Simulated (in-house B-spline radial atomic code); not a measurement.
# Ru: a fraction of an electron removed from 5s

Aim: the energy of Ru as a fraction of an electron is removed from 5s, to see how far it bends away from a straight line.

The numbers are computed with in-house B-spline radial atomic code version 1 (scalar-relativistic (spin-free one-electron X2C) Hartree-Fock (fractional occupations), spin-polarised, spherical fractional occupations, Fermi nucleus, basis-set limit), except any that are marked as measured or tabulated.

## 1. Starting point

| Item | Value |
| --- | --- |
| element | ruthenium (Z = 44) |
| charge | 0 |
| electrons | 44 |
| configuration | [Kr] 4d7 5s1 |
| Hamiltonian | scalar-relativistic (X2C) |
| nucleus | Fermi, rms radius 4.481 fm |

Outer shells as boxes (Hund's rule):

[Kr] 4d7 5s1
```
[Kr] core
4d [↑↓][↑↓][↑ ][↑ ][↑ ]
5s [↑ ]
```

Where spins are not typed, each open shell is filled with up spins first.

## 2. The start, at fraction 0

Settings, as recorded:

```ini
Z = 44
electrons = 44.0
configuration = [Kr] 4d7 5s1
hamiltonian = x2c
method = hf,
spin_polarised = True
nucleus = fermi
rms_radius = 4.4809
mass_number = 102
atomic_mass = 101.904340312
speed_of_light = 137.035999084
```

## 3. 0.1 electron removed from 5s

Changes to the settings of step 2:

```diff
@@ -1,4 +1,4 @@
 Z = 44
-electrons = 44.0
-configuration = [Kr] 4d7 5s1
+electrons = 43.9
+configuration = [Kr] 4d7 5s0.9
 hamiltonian = x2c
```

## 4. 0.13 electron removed from 5s

Changes to the settings of step 3:

```diff
@@ -1,4 +1,4 @@
 Z = 44
-electrons = 43.9
-configuration = [Kr] 4d7 5s0.9
+electrons = 43.87
+configuration = [Kr] 4d7 5s0.87
 hamiltonian = x2c
```

## 5. 0.27 electron removed from 5s

Changes to the settings of step 4:

```diff
@@ -1,4 +1,4 @@
 Z = 44
-electrons = 43.87
-configuration = [Kr] 4d7 5s0.87
+electrons = 43.73
+configuration = [Kr] 4d7 5s0.73
 hamiltonian = x2c
```

## 6. 0.44 electron removed from 5s

Changes to the settings of step 5:

```diff
@@ -1,4 +1,4 @@
 Z = 44
-electrons = 43.73
-configuration = [Kr] 4d7 5s0.73
+electrons = 43.56
+configuration = [Kr] 4d7 5s0.56
 hamiltonian = x2c
```

## 7. 0.5 electron removed from 5s

Changes to the settings of step 6:

```diff
@@ -1,4 +1,4 @@
 Z = 44
-electrons = 43.56
-configuration = [Kr] 4d7 5s0.56
+electrons = 43.5
+configuration = [Kr] 4d7 5s0.5
 hamiltonian = x2c
```

## 8. 0.55 electron removed from 5s

Changes to the settings of step 7:

```diff
@@ -1,4 +1,4 @@
 Z = 44
-electrons = 43.5
-configuration = [Kr] 4d7 5s0.5
+electrons = 43.45
+configuration = [Kr] 4d7 5s0.45
 hamiltonian = x2c
```

## 9. 0.64 electron removed from 5s

Changes to the settings of step 8:

```diff
@@ -1,4 +1,4 @@
 Z = 44
-electrons = 43.45
-configuration = [Kr] 4d7 5s0.45
+electrons = 43.36
+configuration = [Kr] 4d7 5s0.36
 hamiltonian = x2c
```

## 10. 0.87 electron removed from 5s

Changes to the settings of step 9:

```diff
@@ -1,4 +1,4 @@
 Z = 44
-electrons = 43.36
-configuration = [Kr] 4d7 5s0.36
+electrons = 43.13
+configuration = [Kr] 4d7 5s0.13
 hamiltonian = x2c
```

## 11. 0.98 electron removed from 5s

Changes to the settings of step 10:

```diff
@@ -1,4 +1,4 @@
 Z = 44
-electrons = 43.13
-configuration = [Kr] 4d7 5s0.13
+electrons = 43.02
+configuration = [Kr] 4d7 5s0.02
 hamiltonian = x2c
```

## 12. 1 electron removed from 5s

Changes to the settings of step 11:

```diff
@@ -1,4 +1,4 @@
 Z = 44
-electrons = 43.02
-configuration = [Kr] 4d7 5s0.02
+electrons = 43.0
+configuration = [Kr] 4d7
 hamiltonian = x2c
```

Before running: How does the energy change with the fraction, and which way and how far does it bend from the straight line between the ends?

**Answer**, as computed:

| fraction | energy change (eV) | less the straight line (eV) | level 5s up (eV) | sum of <r²> (bohr²) |
| --- | --- | --- | --- | --- |
| 0 | 0.0000 | 0.0000 | -7.124 | 58.940 |
| 0.1 | 0.7032 | 0.0407 | -6.951 | 55.666 |
| 0.13 | 0.9111 | 0.0499 | -6.910 | 54.885 |
| 0.27 | 1.8672 | 0.0786 | -6.758 | 51.764 |
| 0.44 | 3.0041 | 0.0893 | -6.623 | 48.502 |
| 0.5 | 3.4003 | 0.0880 | -6.583 | 47.412 |
| 0.55 | 3.7287 | 0.0851 | -6.552 | 46.517 |
| 0.64 | 4.3160 | 0.0763 | -6.501 | 44.928 |
| 0.87 | 5.7978 | 0.0344 | -6.388 | 40.940 |
| 0.98 | 6.4979 | 0.0058 | -6.341 | 39.046 |
| 1 | 6.6247 | 0.0000 | empty | 38.702 |

**Reading.** From fraction 0 to 1 the energy changes by 6.625 eV. It bulges over the straight line by up to 0.09 eV (at 0.44). Slater's transition state, the slope from the orbital energy at fraction 0.5 (Janak's theorem), gives 6.583 eV for the whole step. The tabulated ionisation energy is 7.3605 ± 5e-05 eV (measured; NIST Atomic Spectra Database), so the whole step is off by -0.74 eV, and minus the highest level at fraction 0 (1.088 eV) by -6.27 eV. Spin-orbit coupling is left out. Open shells are averaged (over orientations, and over spins where the run is restricted), while tables refer to the lowest levels. Here exact exchange is taken at spherical fractional occupations, which leaves self-interaction in open p, d and f shells; that spoils the energies somewhat, at whole numbers too.

**Sources of the measured values.**

From NIST Atomic Spectra Database: ionisation energy of Ru 7.3605 eV.

Timing: 11 timed runs behind this took 0.51 to 0.88 s of wall time each (median 0.55 s), on one thread (processor not recorded).
